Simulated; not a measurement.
# Cu3Sn: how settings move the results, part 3 of 4

Aim, for Cu3Sn: make a base run at the listed cell, then relax the cell with several choices of functional.

DFT PBE, scalar-relativistic, plane waves, PAW for the base; runs at other levels say so in their headings and inputs. The steps go on from the part before. Steps at another level of theory say so in their titles or inputs.

## (5) Relaxation, functional: PBEsol

File input.yaml:

```yaml
crystal:
  lattice:
    - [4.32, 0.0, 0.0]
    - [0.0, 5.49, 0.0]
    - [0.0, 0.0, 4.74]
  atoms:
    - { symbol: Cu, position: [0.5, 0.0, 0.333] }
    - { symbol: Cu, position: [0.0, 0.5, 0.667] }
    - { symbol: Cu, position: [0.0, 0.25, 0.167] }
    - { symbol: Cu, position: [0.0, 0.75, 0.167] }
    - { symbol: Cu, position: [0.5, 0.75, 0.833] }
    - { symbol: Cu, position: [0.5, 0.25, 0.833] }
    - { symbol: Sn, position: [0.0, 0.0, 0.667] }
    - { symbol: Sn, position: [0.5, 0.5, 0.333] }
basis:
  ecutwfc: 420
kpoints:
  mp_grid: { grid: [8, 8, 8] }
hamiltonian:
  xc: pbesol
scf:
  occupations: { method: gaussian, width: 0.1 }
output:
  forces: true
  stress: true
  eigenvalues: true
relax:
  adjacent_minimum: "off"
  f_tol: 0.01
  max_steps: 60
  cell: { stress_tol: 0.05 }
```

Command:

```bash
$ dft run input.yaml --threads 2 --pin off --max-ram 5120MiB --backend cpu --events-out ev --progress --plain --runs-dir out
```

What it wrote:

```text
Warning: RAYON_NUM_THREADS=2 ignored (pool sized by the plan → 2); use --threads N
Engine: dft, aarch64-unknown-linux-gnu
Pseudopotentials: kind: paw
Pseudopotential: Cu, paw, valence charge 19, recommended cutoff 420 eV (normal), Cu.paw
Pseudopotential: Sn, paw, valence charge 14, recommended cutoff 420 eV (normal), Sn.paw
Functional definition: PBEsol
  exchange = pbesol_x
  correlation = pbesol_c
Crystal: 8 atoms, lattice volume = 112.418 Å³
Basis set: ecut = 420 eV, 2199 PW (Γ), exchange–correlation on 60×80×64 points (8 copies of the dense FFT grid, shifted against one another)
Bands: 86, of which v1, the nominal top of the filled ones, is band 71 counted from 1 (70 counted from 0)
Symmetry: 8 space group operations
Space group: Pmmn (ITA 59), of the structure as read, at distance tolerance 4.8e-5 Å
k-points: 125 of 512
Non-local potential: Cu, projectors of the file, l = 0: 3, l = 1: 2, l = 2: 3, l = 3: 1
Non-local potential: Sn, projectors of the file, l = 0: 2, l = 1: 2, l = 2: 2, l = 3: 2
PAW form: soft (Blöchl's): semilocal exchange-correlation on the pseudo side does not see the compensation charge
PAW frozen core: Cu, regenerated for the run's functional, and the local potential with it (the file was generated under x = pbe(κ = 0.804, μ = 0.2195149727645171), c = pbe(β = 0.06672455060314922))
PAW frozen core: Sn, regenerated for the run's functional, and the local potential with it (the file was generated under x = pbe(κ = 0.804, μ = 0.2195149727645171), c = pbe(β = 0.06672455060314922))
PAW one-centre angular grid: Cu, 590 points (default); XC on 64 Gauss nodes
PAW one-centre angular grid: Sn, 590 points (default); XC on 64 Gauss nodes
Initial density: superposition of atomic densities (neutral atoms: chi_scale 0, normalization atom), corrected by the library's trained network
Initial wavefunctions: pseudopotential atomic-orbital guess
Functional: x = pbesol(κ = 0.804, μ = 0.12345679012345678), c = pbesol(β = 0.046)
SCF iter   1: F=—  HF=-51432.202502 eV  |F-HF|=—  |Δ(HF+E_count)|=         —  Δρ=1.63e-2  dr2=1.64e-1  ethr=1.77e-3  ⟨swp⟩=5.3  Hψ=38203  notcnv=0  defer=354
preconditioner: auto → Kerker (q_TF=auto, 2.837 Å⁻¹)  [metal: Δε(μ)=0.004 eV  Ē_g=13.067 eV  σ=0.100 eV  W_gap=0.02  n_scr=38 (ndim 8)  ℏωp=34.0 eV  f_vac=0.000  D(μ)=2.56/eV (n_scr^D=18)]
SCF iter   2: F=—  HF=-51432.169586 eV  |F-HF|=—  |Δ(HF+E_count)|=   3.29e-2  Δρ=2.19e-3  dr2=3.62e-3  ethr=1.15e-4  ⟨swp⟩=2.0  Hψ=17126  notcnv=0  defer=1027
SCF iter   3: F=—  HF=-51432.167620 eV  |F-HF|=—  |Δ(HF+E_count)|=   1.97e-3  Δρ=2.03e-3  dr2=3.48e-3  ethr=2.55e-6  ⟨swp⟩=2.9  Hψ=18842  notcnv=0  defer=1027
SCF iter   4: F=—  HF=-51432.166515 eV  |F-HF|=—  |Δ(HF+E_count)|=   1.11e-3  Δρ=2.42e-4  dr2=9.16e-5  ethr=2.45e-6  ⟨swp⟩=2.4  Hψ=14144  notcnv=0  defer=1027
SCF iter   5: F=—  HF=-51432.166588 eV  |F-HF|=—  |Δ(HF+E_count)|=   7.29e-5  Δρ=1.25e-4  dr2=1.92e-5  ethr=6.45e-8  ⟨swp⟩=2.0  Hψ=14149  notcnv=0  defer=1027
SCF iter   6: F=—  HF=-51432.166604 eV  |F-HF|=—  |Δ(HF+E_count)|=   1.57e-5  Δρ=9.16e-5  dr2=7.69e-6  ethr=1.35e-8  ⟨swp⟩=2.3  Hψ=16433  notcnv=0  defer=1027
SCF iter   7: F=—  HF=-51432.166602 eV  |F-HF|=—  |Δ(HF+E_count)|=   1.51e-6  Δρ=2.96e-5  dr2=9.35e-7  ethr=5.42e-9  ⟨swp⟩=2.0  Hψ=13893  notcnv=0  defer=1027
SCF iter   8: F=-51432.166602 eV  HF=-51432.166602 eV  |F-HF|=6.82e-8  |Δ(HF+E_count)|=   7.13e-8  Δρ=6.94e-6  dr2=8.28e-8  ethr=7.04e-11  ⟨swp⟩=8.3  Hψ=59327  notcnv=0
SCF 1 converged in 8 iterations: F = -51432.166602 eV  dr2 = 8.28e-8
relax step   1: F+E_penalty+E_count = -51432.16660195 eV  Δ(F+E_penalty+E_count) = +0.000e0 eV  max|allowed force component| = 5.076e-1 eV/Å  Δτ_max = 0.0000 Å  P = -2.248 GPa  Ω = 112.418 Å³  (8 SCF iters, dr2 threshold 1.00e-7 eV, accepted)
Crystal: 8 atoms, lattice volume = 110.390 Å³
Basis set: ecut = 420 eV, 2135 PW (Γ), exchange–correlation on 60×80×64 points (8 copies of the dense FFT grid, shifted against one another)
Initial density: handed on by an earlier stage of this run
Initial wavefunctions: those handed on with the density
iter 1 solved again at ethr=2.73e-5 eV; its pass at ethr=3.10e-3 eV (dr2=3.88e-2 eV) is discarded
SCF iter   1: F=—  HF=-51432.252494 eV  |F-HF|=—  |Δ(HF+E_count)|=         —  Δρ=7.99e-3  dr2=3.88e-2  ethr=2.73e-5  ⟨swp⟩=2.0  Hψ=45008  notcnv=0
preconditioner: auto → Kerker (q_TF=auto, 2.845 Å⁻¹)  [metal: Δε(μ)=0.010 eV  Ē_g=13.240 eV  σ=0.100 eV  W_gap=0.06  n_scr=38 (ndim 8)  ℏωp=34.3 eV  f_vac=0.000  D(μ)=2.35/eV (n_scr^D=14)]
SCF iter   2: F=—  HF=-51432.243934 eV  |F-HF|=—  |Δ(HF+E_count)|=   8.56e-3  Δρ=3.00e-3  dr2=5.52e-3  ethr=2.73e-5  ⟨swp⟩=2.2  Hψ=14190  notcnv=0
SCF iter   3: F=—  HF=-51432.241712 eV  |F-HF|=—  |Δ(HF+E_count)|=   2.22e-3  Δρ=1.55e-3  dr2=2.11e-3  ethr=3.89e-6  ⟨swp⟩=2.0  Hψ=16730  notcnv=0
SCF iter   4: F=—  HF=-51432.241278 eV  |F-HF|=—  |Δ(HF+E_count)|=   4.34e-4  Δρ=4.00e-4  dr2=2.53e-4  ethr=1.49e-6  ⟨swp⟩=2.1  Hψ=15973  notcnv=0
SCF iter   5: F=—  HF=-51432.241250 eV  |F-HF|=—  |Δ(HF+E_count)|=   2.78e-5  Δρ=8.42e-5  dr2=1.73e-5  ethr=1.78e-7  ⟨swp⟩=2.1  Hψ=14870  notcnv=0
SCF iter   6: F=—  HF=-51432.241251 eV  |F-HF|=—  |Δ(HF+E_count)|=   1.11e-6  Δρ=4.30e-5  dr2=4.87e-6  ethr=1.22e-8  ⟨swp⟩=2.0  Hψ=15372  notcnv=0
SCF iter   7: F=—  HF=-51432.241251 eV  |F-HF|=—  |Δ(HF+E_count)|=   7.35e-7  Δρ=4.93e-5  dr2=1.60e-6  ethr=3.43e-9  ⟨swp⟩=2.1  Hψ=15188  notcnv=0
SCF iter   8: F=-51432.241250 eV  HF=-51432.241250 eV  |F-HF|=1.26e-7  |Δ(HF+E_count)|=   4.16e-7  Δρ=1.12e-5  dr2=1.07e-7  ethr=5.63e-10  ⟨swp⟩=5.4  Hψ=41599  notcnv=0
SCF 2 converged in 8 iterations: F = -51432.241250 eV  dr2 = 1.07e-7
relax step   2: F+E_penalty+E_count = -51432.24125001 eV  Δ(F+E_penalty+E_count) = -7.465e-2 eV  max|allowed force component| = 3.203e-1 eV/Å  Δτ_max = 0.0438 Å  P = -0.151 GPa  Ω = 110.390 Å³  energy of the carried Pulay correction = +1.338e-3 eV  (8 SCF iters, dr2 threshold 8.00e-7 eV, accepted)
Crystal: 8 atoms, lattice volume = 109.961 Å³
iter 1 solved again at ethr=2.32e-5 eV; its pass at ethr=3.10e-3 eV (dr2=3.30e-2 eV) is discarded
SCF iter   1: F=—  HF=-51432.297371 eV  |F-HF|=—  |Δ(HF+E_count)|=         —  Δρ=8.73e-3  dr2=3.46e-2  ethr=2.32e-5  ⟨swp⟩=2.0  Hψ=43289  notcnv=0
preconditioner: auto → Kerker (q_TF=auto, 2.847 Å⁻¹)  [metal: Δε(μ)=0.014 eV  Ē_g=13.276 eV  σ=0.100 eV  W_gap=0.08  n_scr=38 (ndim 8)  ℏωp=34.3 eV  f_vac=0.000  D(μ)=2.26/eV (n_scr^D=14)]
SCF iter   2: F=—  HF=-51432.285668 eV  |F-HF|=—  |Δ(HF+E_count)|=   1.17e-2  Δρ=4.76e-3  dr2=1.17e-2  ethr=2.32e-5  ⟨swp⟩=1.0  Hψ=10750  notcnv=0
SCF iter   3: F=—  HF=-51432.280787 eV  |F-HF|=—  |Δ(HF+E_count)|=   4.88e-3  Δρ=1.30e-3  dr2=1.53e-3  ethr=8.26e-6  ⟨swp⟩=2.0  Hψ=17841  notcnv=0
SCF iter   4: F=—  HF=-51432.280395 eV  |F-HF|=—  |Δ(HF+E_count)|=   3.92e-4  Δρ=4.94e-4  dr2=4.63e-4  ethr=1.08e-6  ⟨swp⟩=2.0  Hψ=17379  notcnv=0
SCF iter   5: F=—  HF=-51432.280278 eV  |F-HF|=—  |Δ(HF+E_count)|=   1.17e-4  Δρ=1.08e-4  dr2=2.68e-5  ethr=3.26e-7  ⟨swp⟩=2.2  Hψ=14716  notcnv=0
SCF iter   6: F=—  HF=-51432.280272 eV  |F-HF|=—  |Δ(HF+E_count)|=   6.39e-6  Δρ=6.16e-5  dr2=4.30e-6  ethr=1.89e-8  ⟨swp⟩=2.0  Hψ=14973  notcnv=0
SCF iter   7: F=—  HF=-51432.280271 eV  |F-HF|=—  |Δ(HF+E_count)|=   7.85e-7  Δρ=4.56e-5  dr2=1.27e-6  ethr=5.63e-10  ⟨swp⟩=6.4  Hψ=46594  notcnv=0
SCF iter   8: F=-51432.280271 eV  HF=-51432.280271 eV  |F-HF|=8.53e-8  |Δ(HF+E_count)|=   3.18e-7  Δρ=9.61e-6  dr2=6.96e-8  ethr=5.63e-10  ⟨swp⟩=5.0  Hψ=39582  notcnv=0
SCF 3 converged in 8 iterations: F = -51432.280271 eV  dr2 = 6.96e-8
relax step   3: F+E_penalty+E_count = -51432.28027055 eV  Δ(F+E_penalty+E_count) = -3.902e-2 eV  max|allowed force component| = 1.622e-1 eV/Å  Δτ_max = 0.0752 Å  P = +0.473 GPa  Ω = 109.961 Å³  energy of the carried Pulay correction = +1.625e-3 eV  (8 SCF iters, dr2 threshold 8.00e-7 eV, accepted)
[... 12 lines left out ...]
relax step   4: F+E_penalty+E_count = -51432.29545466 eV  Δ(F+E_penalty+E_count) = -1.518e-2 eV  max|allowed force component| = 6.016e-2 eV/Å  Δτ_max = 0.0366 Å  P = -0.153 GPa  Ω = 110.664 Å³  energy of the carried Pulay correction = +1.156e-3 eV  (7 SCF iters, dr2 threshold 8.00e-7 eV, accepted)
[... 11 lines left out ...]
relax step   5: F+E_penalty+E_count = -51432.29753608 eV  Δ(F+E_penalty+E_count) = -2.081e-3 eV  max|allowed force component| = 9.469e-3 eV/Å  Δτ_max = 0.0174 Å  P = +0.064 GPa  Ω = 110.588 Å³  energy of the carried Pulay correction = +1.207e-3 eV  (6 SCF iters, dr2 threshold 2.48e-7 eV, accepted)
[... 11 lines left out ...]
relax step   6: F+E_penalty+E_count = -51432.29760361 eV  Δ(F+E_penalty+E_count) = -6.753e-5 eV  max|allowed force component| = 2.652e-3 eV/Å  Δτ_max = 0.0035 Å  P = -0.008 GPa  Ω = 110.681 Å³  energy of the carried Pulay correction = +1.145e-3 eV  (6 SCF iters, dr2 threshold 7.57e-8 eV, accepted)
Basis set: ecut = 420 eV, 2149 PW (Γ), exchange–correlation on 60×80×72 points (8 copies of the dense FFT grid, shifted against one another)
Initial wavefunctions: pseudopotential atomic-orbital guess (no wavefunctions were taken with the density)
iter 1 solved again at ethr=1.66e-8 eV; its pass at ethr=3.10e-3 eV (dr2=2.36e-5 eV) is discarded
SCF iter   1: F=—  HF=-51432.296329 eV  |F-HF|=—  |Δ(HF+E_count)|=         —  Δρ=2.66e-4  dr2=1.97e-6  ethr=1.66e-8  ⟨swp⟩=4.0  Hψ=70368  notcnv=0
preconditioner: auto → Kerker (q_TF=auto, 2.844 Å⁻¹)  [metal: Δε(μ)=0.016 eV  Ē_g=13.231 eV  σ=0.100 eV  W_gap=0.09  n_scr=38 (ndim 8)  ℏωp=34.2 eV  f_vac=0.000  D(μ)=2.52/eV (n_scr^D=18)]
SCF iter   2: F=—  HF=-51432.296362 eV  |F-HF|=—  |Δ(HF+E_count)|=   3.29e-5  Δρ=1.38e-4  dr2=9.86e-7  ethr=1.39e-9  ⟨swp⟩=2.0  Hψ=13933  notcnv=0
SCF iter   3: F=—  HF=-51432.296370 eV  |F-HF|=—  |Δ(HF+E_count)|=   8.69e-6  Δρ=2.88e-5  dr2=3.86e-8  ethr=6.94e-10  ⟨swp⟩=2.4  Hψ=15132  notcnv=0
SCF iter   4: F=—  HF=-51432.296371 eV  |F-HF|=—  |Δ(HF+E_count)|=   3.27e-7  Δρ=2.75e-6  dr2=2.73e-9  ethr=2.72e-11  ⟨swp⟩=2.0  Hψ=19631  notcnv=0
SCF iter   5: F=—  HF=-51432.296371 eV  |F-HF|=—  |Δ(HF+E_count)|=   6.43e-9  Δρ=9.68e-7  dr2=4.14e-10  ethr=1.92e-12  ⟨swp⟩=2.0  Hψ=15126  notcnv=0
SCF iter   6: F=-51432.296371 eV  HF=-51432.296371 eV  |F-HF|=5.82e-11  |Δ(HF+E_count)|=  3.49e-10  Δρ=2.25e-7  dr2=5.56e-11  ethr=1.00e-12  ⟨swp⟩=4.5  Hψ=38420  notcnv=0
SCF 7 converged in 6 iterations: F = -51432.296371 eV  dr2 = 5.56e-11
relax step   7: F+E_penalty+E_count = -51432.29637057 eV  Δ(F+E_penalty+E_count) = +1.233e-3 eV  max|allowed force component| = 2.476e-3 eV/Å  Δτ_max = 0.0000 Å  P = -0.001 GPa  Ω = 110.681 Å³  stress off target by 1.44e-2 GPa  SCF on the basis re-selected at this cell (its energy is not comparable with the rows above)  (6 SCF iters)
basis re-selected at this cell: Δ(F+E_penalty+E_count) = +1.233e-3 eV, ΔP = +0.007 GPa vs the last step (what re-selecting the basis moved, of the pressure what is left beyond the Pulay correction that the steps carried, after the strain that the cell walked since its last selection, with what the two solves' SCF thresholds leave and, on support functions, any second-order correction that the steps lacked; it is no measure of the basis error at this ecutwfc). The dense FFT grid was sized anew with the basis: this SCF ran on 30×40×36 points, the steps before it on 30×40×32, so part of this shift can come from that change (see relax.cell in the input reference). This SCF's stress stands 1.44e-2 GPa from its target on what of the cell is left free (relax.cell.stress_tol is 5.00e-2 GPa) and its largest allowed force component is 2.48e-3 eV/Å (relax.f_tol is 1.00e-2 eV/Å): within both
SCF converged after 6 iterations
Free energy (F): -51432.296371 eV
Harris-Foulkes:  -51432.296371 eV  (|F-HF|=5.82e-11)
Internal energy: -51432.283750 eV  (E = F + TS)
E sigma→0 (E₀):  -51432.290060 eV
Entropy (-TS):   -0.012621 eV (-1.578 meV/atom)
Fermi energy:    16.550371 eV
--- Per-component energies (eV) ---
  E_band       = -2227.386831
  E_kinetic    = 2183.084857
  E_local      = -27374.074342  (includes V_loc(G=0)·N_el)
  E_nonlocal   = 2304.075839
  E_hartree    = 12493.651408
  E_xc         = -1293.268889
  E_vxc        = -887.720444  (∫ρ·V_xc dr)
  E_paw        = -17907.521521  (= ΣΔE_a)
  E_vpaw       = -3440.056135  (= ΣTr[D̂ρ^β])
  E_aug_tail   = 0.001437  (compensation charges beyond the density's cutoff)
  E_ewald      = -21840.039433
  E_core_change = 1.806893  (= ΣΔE_core)
  E_smearing   = -0.012621  (= −TS)
  E_closure    = -0.000000  (closes the sum)
  Σ components = -51432.296371   (vs F -51432.296371, Δ=0.00e0)
--- Forces (eV/Å), atoms counted from 1 ---
  atom   1  Cu    -0.00000000     0.00000000    -0.00034917
  atom   2  Cu     0.00000000    -0.00000000     0.00034917
  atom   3  Cu    -0.00000000     0.00010636    -0.00139844
  atom   4  Cu    -0.00000000    -0.00010636    -0.00139844
  atom   5  Cu     0.00000000     0.00010636     0.00139844
  atom   6  Cu     0.00000000    -0.00010636     0.00139844
  atom   7  Sn     0.00000000    -0.00000000     0.00247629
  atom   8  Sn    -0.00000000     0.00000000    -0.00247629
  max |Σ_I F_I| component: 6.07e-18 eV/Å
--- Stress (GPa, compression-positive) ---
        0.014418      -0.000000       0.000000
       -0.000000      -0.012005      -0.000000
        0.000000      -0.000000      -0.004973
  P = ⅓ Tr σ = -0.0009 GPa (-0.009 kbar)
--- Band table (eV; the first three rows and the last of 125) ---
  k-point 0: bands = ["-96.1068", "-96.1044", "-96.1024", "-96.1004", "-96.0722", "-96.0717", "-53.6765", "-53.6664", "-53.6611", "-53.6545", "-53.6501", "-53.6466", "-53.6457", "-53.6339", "-53.6272", "-53.6254", "-53.6170", "-53.6105", "-53.5995", "-53.5975", "-53.5839", "-53.5804", "-53.5695", "-53.5649", "-4.9333", "-4.9296", "-4.9149", "-4.9130", "-4.9034", "-4.9022", "-4.9006", "-4.8922", "-4.8906", "-4.8692", "4.9859", "8.5276", "10.2545", "11.3314", "11.6891", "11.9704", "12.0789", "12.1514", "12.1600", "12.1707", "12.4661", "12.6584", "12.7380", "12.7417", "12.8416", "13.1619", "13.1689", "13.1865", "13.3018", "13.3124", "13.5156", "13.6107", "13.7173", "13.7279", "13.7656", "13.7778", "13.8553", "14.0071", "14.0302", "14.0400", "14.0679", "14.2646", "14.4025", "14.5655", "14.8782", "15.3328", "17.4793", "18.0944", "18.6026", "18.9889", "19.6954", "19.9473", "20.6987", "21.1617", "21.3766", "21.7629", "21.8046", "23.8572", "23.9818", "25.3336", "26.4775", "26.7759"]
  k-point 1: bands = ["-96.1068", "-96.1044", "-96.1024", "-96.1004", "-96.0722", "-96.0717", "-53.6765", "-53.6664", "-53.6609", "-53.6546", "-53.6501", "-53.6469", "-53.6457", "-53.6339", "-53.6270", "-53.6252", "-53.6170", "-53.6105", "-53.5995", "-53.5975", "-53.5839", "-53.5804", "-53.5697", "-53.5650", "-4.9328", "-4.9296", "-4.9149", "-4.9120", "-4.9029", "-4.9021", "-4.9007", "-4.8935", "-4.8909", "-4.8693", "5.0849", "8.4526", "10.3484", "10.7976", "11.8252", "11.9690", "12.0067", "12.1649", "12.2147", "12.2807", "12.5327", "12.6742", "12.6860", "12.6995", "12.8858", "13.0675", "13.1800", "13.1807", "13.2954", "13.3258", "13.4132", "13.5436", "13.6033", "13.7127", "13.7149", "13.8483", "13.9439", "14.0386", "14.0727", "14.0748", "14.2576", "14.2750", "14.3507", "14.4080", "14.8706", "16.1536", "17.0706", "17.4655", "18.0668", "19.5663", "19.9359", "20.5784", "20.7052", "21.1710", "21.2441", "21.5676", "21.6212", "24.7122", "24.7557", "25.4758", "25.9071", "25.9654"]
  k-point 2: bands = ["-96.1068", "-96.1044", "-96.1024", "-96.1005", "-96.0722", "-96.0718", "-53.6764", "-53.6664", "-53.6604", "-53.6550", "-53.6499", "-53.6478", "-53.6459", "-53.6339", "-53.6263", "-53.6248", "-53.6170", "-53.6107", "-53.5996", "-53.5974", "-53.5839", "-53.5804", "-53.5700", "-53.5652", "-4.9317", "-4.9296", "-4.9148", "-4.9092", "-4.9021", "-4.9019", "-4.9010", "-4.8966", "-4.8916", "-4.8694", "5.3740", "8.1287", "10.2473", "10.6209", "11.6652", "11.8583", "12.0599", "12.1870", "12.3412", "12.4102", "12.5094", "12.6263", "12.6413", "12.7639", "12.8567", "12.9471", "13.1352", "13.1706", "13.2466", "13.3580", "13.3608", "13.5841", "13.6052", "13.6851", "13.7102", "13.8304", "13.8559", "13.9392", "14.0905", "14.1214", "14.1861", "14.2367", "14.4213", "14.8616", "15.0739", "16.2230", "16.5915", "17.5798", "18.0659", "18.9582", "19.8627", "20.6303", "21.0269", "21.1557", "21.4764", "22.2943", "22.7573", "24.5273", "25.0381", "25.2405", "25.3092", "26.0142"]
  k-point 124: bands = ["-96.1036", "-96.1036", "-96.1032", "-96.1032", "-96.0722", "-96.0722", "-53.6704", "-53.6704", "-53.6643", "-53.6643", "-53.6407", "-53.6407", "-53.6392", "-53.6392", "-53.6232", "-53.6232", "-53.6160", "-53.6160", "-53.6009", "-53.6009", "-53.5847", "-53.5847", "-53.5662", "-53.5662", "-4.9180", "-4.9180", "-4.9111", "-4.9111", "-4.9001", "-4.9001", "-4.8910", "-4.8910", "-4.8880", "-4.8880", "8.0852", "8.0852", "10.3522", "10.3522", "10.7009", "10.7009", "11.2834", "11.2834", "12.4593", "12.4593", "12.5981", "12.5981", "12.7023", "12.7023", "12.9291", "12.9291", "12.9626", "12.9626", "13.3316", "13.3316", "13.3447", "13.3447", "13.5811", "13.5811", "13.6197", "13.6197", "14.0049", "14.0049", "14.1131", "14.1131", "14.1367", "14.1367", "14.2754", "14.2754", "14.3382", "14.3382", "14.5596", "14.5596", "21.7870", "21.7870", "22.1749", "22.1749", "22.9533", "22.9533", "23.6588", "23.6588", "24.8145", "24.8145", "25.1008", "25.1008", "25.4961", "25.4961"]
--- Relaxed structure (6 steps of the walk, 6 accepted, 1 SCFs on fresh bases) ---
  F+E_penalty+E_count = -51432.29637057 eV   max|allowed force component| = 2.476e-3 eV/Å   (the final SCF, on the basis selected at the relaxed cell)
  cell:  # Å, volume = 110.6806 Å³
    - [4.237436422311017, 0.0, 0.0]
    - [0.0, 5.443970804227794, 0.0]
    - [0.0, 0.0, 4.797913848149829]
  atoms:
    - { symbol: Cu, position: [0.49999999999999994, 1.9748673451466382e-20, 0.29578434393116904] }
    - { symbol: Cu, position: [0.0, 0.5, 0.7042156560688309] }
    - { symbol: Cu, position: [0.0, 0.2461935828826607, 0.15379334016956817] }
    - { symbol: Cu, position: [0.0, 0.7538064171173395, 0.15379334016956817] }
    - { symbol: Cu, position: [0.49999999999999994, 0.7461935828826604, 0.8462066598304316] }
    - { symbol: Cu, position: [0.49999999999999994, 0.2538064171173393, 0.8462066598304316] }
    - { symbol: Sn, position: [0.0, 1.9748673451466382e-20, 0.6540668487809631] }
    - { symbol: Sn, position: [0.49999999999999994, 0.5, 0.34593315121903695] }
```

It took 12 min on 2 threads of Arm Neoverse N1, shared host; peak memory 1.1 GiB.

Relaxation path:

| step | energy from step 1 (eV/cell) | largest force component (eV/Å) | pressure (GPa) | volume (Å³) |
| --- | --- | --- | --- | --- |
| 1 | 0.0000 | 0.5076 | -2.25 | 112.42 |
| 2 | -0.0746 | 0.3203 | -0.15 | 110.39 |
| 3 | -0.1137 | 0.1622 | 0.47 | 109.96 |
| 4 | -0.1289 | 0.0602 | -0.15 | 110.66 |
| 5 | -0.1309 | 0.0095 | 0.06 | 110.59 |
| 6 | -0.1310 | 0.0027 | -0.01 | 110.68 |
| 7 | -0.1298 | 0.0025 | 0.00 | 110.68 |

Step 1 is the start. Step 7 repeats the geometry before it on a plane-wave basis chosen anew for that cell, so its energy need not be comparable with the rows above.

|  | before | after | change |
| --- | --- | --- | --- |
| a (Å) | 4.320 | 4.237 | -1.9 % |
| b (Å) | 5.490 | 5.444 | -0.8 % |
| c (Å) | 4.740 | 4.798 | +1.2 % |
| volume (Å³/atom) | 14.05 | 13.84 | -1.5 % |
| shortest distance (Å) | 2.677 | 2.562 | -4.3 % |
| space group (0.01 Å) | Pmmn | Pmmn | same |

The run keeps the 8 symmetry operations of the start, so it could not have lowered the symmetry.

This run gives -6429.0363 eV/atom at zero smearing, volume 13.84 Å³/atom and no gap on the mesh.

(Continued in part 4 of 4.)
